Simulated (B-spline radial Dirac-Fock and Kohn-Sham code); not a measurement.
# V²²⁺: core levels and X-ray properties

Wanted for V²²⁺: its X-ray form factor and Compton profile, the binding energy of each subshell, how cheaper methods do for the levels and its photoionisation cross sections.

Program: B-spline radial Dirac-Fock and Kohn-Sham code, version 2. Model: a free atom or ion on a radial basis; each step names its model. All values are calculated, but those marked as tabulated.

**1. What is computed**

The V²²⁺ ion, configuration 1s1.

* nuclear charge: 23
* electrons: 1
* mass number: 51
* nuclear rms radius: 3.6002 fm

Outer shells as boxes (Hund's rule, for the drawing alone; heavy ions are jj-coupled, and the calculation averages over the configuration):

```
1s [↑ ]
```

**2. X-ray scattering functions**

Model: Dirac-Fock average of configuration, finite nucleus; form factor of the spherical density, Waller-Hartree incoherent function, impulse-approximation Compton profiles.

The run's settings:

```ini
task = scatter
Z = 23
charge = 22
configuration = 1s1
mass_number = 51
rms_radius = 3.6002  # fm
s = [0.0, 0.09, 0.11, 0.14, 0.17, 0.21, 0.26, 0.32, 0.4, 0.49, 0.61, 0.75, 0.93, 1.15, 1.43, 1.77, 2.19, 2.71, 3.36, 4.15, 5.14, 6.36, 7.88]  # 1/A
pz = [0, 0.1, 0.2, 0.3, 0.4, 0.5, 0.6, 0.8, 1.0, 1.2, 1.4, 1.6, 1.8, 2.0, 2.5, 3.0, 4.0, 5.0, 7.0, 10.0, 15.0, 20.0, 30.0, 40.0, 60.0, 100.0]  # a.u.
photon_energy = [1000, 2000, 5000, 17479.3, 20000, 50000, 100000, 1000000]  # eV
```

Main fields of the result record, rounded:

```text
status: converged
form_factor [e]: [1.0, 0.99967, 0.9995, 0.99919, 0.99881, 0.99819, 0.99723, 0.9958, 0.99346, 0.9902, 0.98488, 0.97727, 0.96538, 0.94779, 0.92099, 0.88273, 0.82872, 0.75516, 0.6593, 0.54633, 0.42132, 0.29989, 0.19498]
incoherent: [5.7376e-13, 0.00066566, 0.00099418, 0.0016098, 0.0023725, 0.0036175, 0.0055384, 0.0083745, 0.013047, 0.019498, 0.030014, 0.044935, 0.068046, 0.1017, 0.15179, 0.22079, 0.31322, 0.42973, 0.56533, 0.70152, 0.82249, 0.91006, 0.96198]
compton_total [1/a.u.]: [0.036477, 0.036475, 0.036469, 0.036459, 0.036444, 0.036426, 0.036404, 0.036347, 0.036274, 0.036185, 0.03608, 0.03596, 0.035825, 0.035674, 0.035233, 0.034703, 0.033403, 0.031825, 0.028078, 0.021874, 0.012814, 0.006928, 0.001955, 0.00060942, 8.9487e-05, 6.3419e-06]
shells: ["1s1/2"]
occupation: [1.0]
mean_momentum [a.u.]: [19.882]
r2 [bohr^2]: 0.0055776
r_inverse [1/bohr]: 23.331
r1 [bohr]: 0.064601
coherent [b]: [0.66507, 0.66453, 0.66082, 0.61456, 0.60025, 0.38962, 0.16891, 0.0024855]
incoherent_cross_section [b]: [0.00017689, 0.00070322, 0.0043038, 0.046311, 0.058672, 0.22005, 0.34537, 0.20879]
```

Form factor and incoherent function, every second point:

| s (1/Å) | f (e) | f / N | S(s) |
| --- | --- | --- | --- |
| 0 | 1.000 | 1.000 | 0 |
| 0.110 | 0.9995 | 1.000 | 9.942e-04 |
| 0.170 | 0.9988 | 0.999 | 0.002372 |
| 0.260 | 0.9972 | 0.997 | 0.005538 |
| 0.400 | 0.9935 | 0.993 | 0.01305 |
| 0.610 | 0.9849 | 0.985 | 0.03001 |
| 0.930 | 0.9654 | 0.965 | 0.06805 |
| 1.43 | 0.9210 | 0.921 | 0.1518 |
| 2.19 | 0.8287 | 0.829 | 0.3132 |
| 3.36 | 0.6593 | 0.659 | 0.5653 |
| 5.14 | 0.4213 | 0.421 | 0.8225 |
| 7.88 | 0.1950 | 0.195 | 0.9620 |

**3. Binding energies**

Model: Dirac-Fock average of configuration, Delta-SCF, finite nucleus, first-order Breit with its frequency dependence, self-energy and vacuum polarisation.

Settings, as recorded:

```ini
task = binding
```

Main fields of the result record, rounded:

```text
status: converged
shells: ["K"]
total_energy_parts [Ha]: [-266.388398, 0.0, 0.0, 0.0, 0.103641846, -0.00825255561]
koopmans [eV]: [7248.8]
dirac_coulomb [eV]: [7248.8]
gaunt [eV]: [0.0]
retardation [eV]: [0.0]
breit_frequency [eV]: [0.0]
self_energy [eV]: [-2.82024]
vacuum_polarisation [eV]: [0.224563]
binding [eV]: [7246.2]
mean_radius [bohr]: [0.0646009]
```

total_energy_parts: Dirac-Coulomb, Gaunt, retardation, frequency dependence, self-energy, vacuum polarisation. 

Each level as Koopmans' value plus corrections (eV):

| level | -ε | relaxation | Breit | QED | binding |
| --- | --- | --- | --- | --- | --- |
| K | 7248.8 | 0.00 | 0.00 | -2.60 | 7246.2 |

**4. Dirac LDA, for comparison**

Model: Dirac-Kohn-Sham LDA (Slater exchange, VWN correlation), finite nucleus, spherical and without spin polarisation.

Settings, as recorded:

```ini
task = binding-ladder
method = lda,vwn
relativity = dirac
```

Main fields of the result record, rounded:

```text
status: converged
shells: ["K"]
minus_eigenvalue [eV]: [7037.46]
delta_scf [eV]: [7189.19]
total_energy [Ha]: -264.197929
dirac_fock_binding [eV]: [7246.2]
```

Against the Dirac-Fock value with Breit and QED (eV):

| level | -ε | miss | ΔSCF | miss | Dirac-Fock |
| --- | --- | --- | --- | --- | --- |
| K | 7037.5 | -208.7 | 7189.2 | -57.0 | 7246.2 |

**5. Photoionisation**

Model: independent-particle photoionisation: Dirac-Hartree-Slater potential of the initial state with a Latter tail for bound and continuum orbitals, all multipoles in the length form, thresholds from Dirac-Fock Delta-SCF.

Settings, as recorded:

```ini
task = photo
photon_energy = [56.2, 56.9, 60, 68.4, 100, 228.0, 417.0, 470.0, 1070.0, 4000, 8047.8, 22162.9, 37400.0, 80000, 100000, 200000]  # eV
```

Main fields of the result record, rounded:

```text
status: converged
shells: ["K"]
occupation: [1.0]
threshold [eV]: [7246.2]
sigma [Mb]:
  - ["K", "-", "-", "-", "-", "-", "-", "-", "-", "-", "-", 0.00884, 0.000509, 0.000107, 1.04e-05, 5.19e-06, 6.05e-07]
beta_dipole:
  - ["K", "-", "-", "-", "-", "-", "-", "-", "-", "-", "-", 2.0, 2.0, 2.0, 1.98, 1.97, 1.88]
```

Rows start with the subshell; columns follow the photon energies; blanks lie below or just at threshold.

Summed over subshells:

| hν (eV) | total (kb) | K (%) |
| --- | --- | --- |
| 8047.8 | 8.84 | 100.0 |
| 22163 | 0.509 | 100.0 |
| 37400 | 0.107 | 100.0 |
| 80000 | 0.0104 | 100.0 |
| 100000 | 0.00519 | 100.0 |
| 200000 | 6.05e-04 | 100.0 |

**6. non-relativistic HF, for comparison**

Model: non-relativistic Hartree-Fock, average of configuration, point nucleus.

Recorded inputs:

```ini
task = binding-ladder
method = hf
relativity = nr
```

Main fields of the result record, rounded:

```text
status: converged
shells: ["1s"]
minus_eigenvalue [eV]: [7197.41]
delta_scf [eV]: [7197.41]
total_energy [Ha]: -264.5
```

Against the Dirac-Fock value with Breit and QED (eV):

| level | -ε | miss | ΔSCF | miss | Dirac-Fock |
| --- | --- | --- | --- | --- | --- |
| 1s | 7197.4 | -48.8 | 7197.4 | -48.8 | 7246.2 |

Spin-orbit partners are averaged with weights 2j + 1.

**7. Cost and miss by method**

| method | level | eigenvalue miss (%) | ΔSCF miss (%) | time |
| --- | --- | --- | --- | --- |
| Dirac LDA | K | -2.88 | -0.79 | < 0.1 s |
| non-relativistic HF | 1s | -0.67 | -0.67 | < 0.1 s |
| Dirac-Fock + Breit + QED | all | - | reference | 0.07 s |

Times cover the ground state and all hole states of a step, on one thread of a shared host; states solved in an earlier step are reused, and a first call can include compiling.

**8. What came out**

```
                                  quantity                      value
          rms radius of the electron cloud                0.0747 bohr
                     form factor halves at                    4.5 1/Å
                   Compton profile at zero             0.03648 1/a.u.
                     deepest level, K (1s)                  7246.2 eV
                       least bound, K (1s)                  7246.2 eV
     ionisation energy, NIST (theoretical)                 7246.13 eV
           Dirac LDA, K: eigenvalue / ΔSCF         7037.5 / 7189.2 eV
                        total at 8047.8 eV                    8.84 kb
           strongest subshell at 8047.8 eV  K (1s), 8.84 kb, β = 2.00
non-relativistic HF, 1s: eigenvalue / ΔSCF         7197.4 / 7197.4 eV
```

**Reading.** f falls from 1 to half of that at s = 4.5 1/Å. Incoherent scattering outweighs coherent from 100 keV on, among the energies asked. For K (1s), relaxation takes off 0 eV, Breit terms shift it by 0.00 and QED by -2.60 eV. NIST's ionisation energy differs by -0.08 eV from the least binding energy. Dirac LDA misses the K level by -2.9 % with its eigenvalue and by -0.8 % with ΔSCF, so total-energy differences mend most of the error. K (1s) leads at 8047.8 eV with 100 % of the total, and the K shell holds 100 % at 200000 eV. Non-relativistic HF misses the 1s level by -0.7 % with its eigenvalue and by -0.7 % with ΔSCF. 
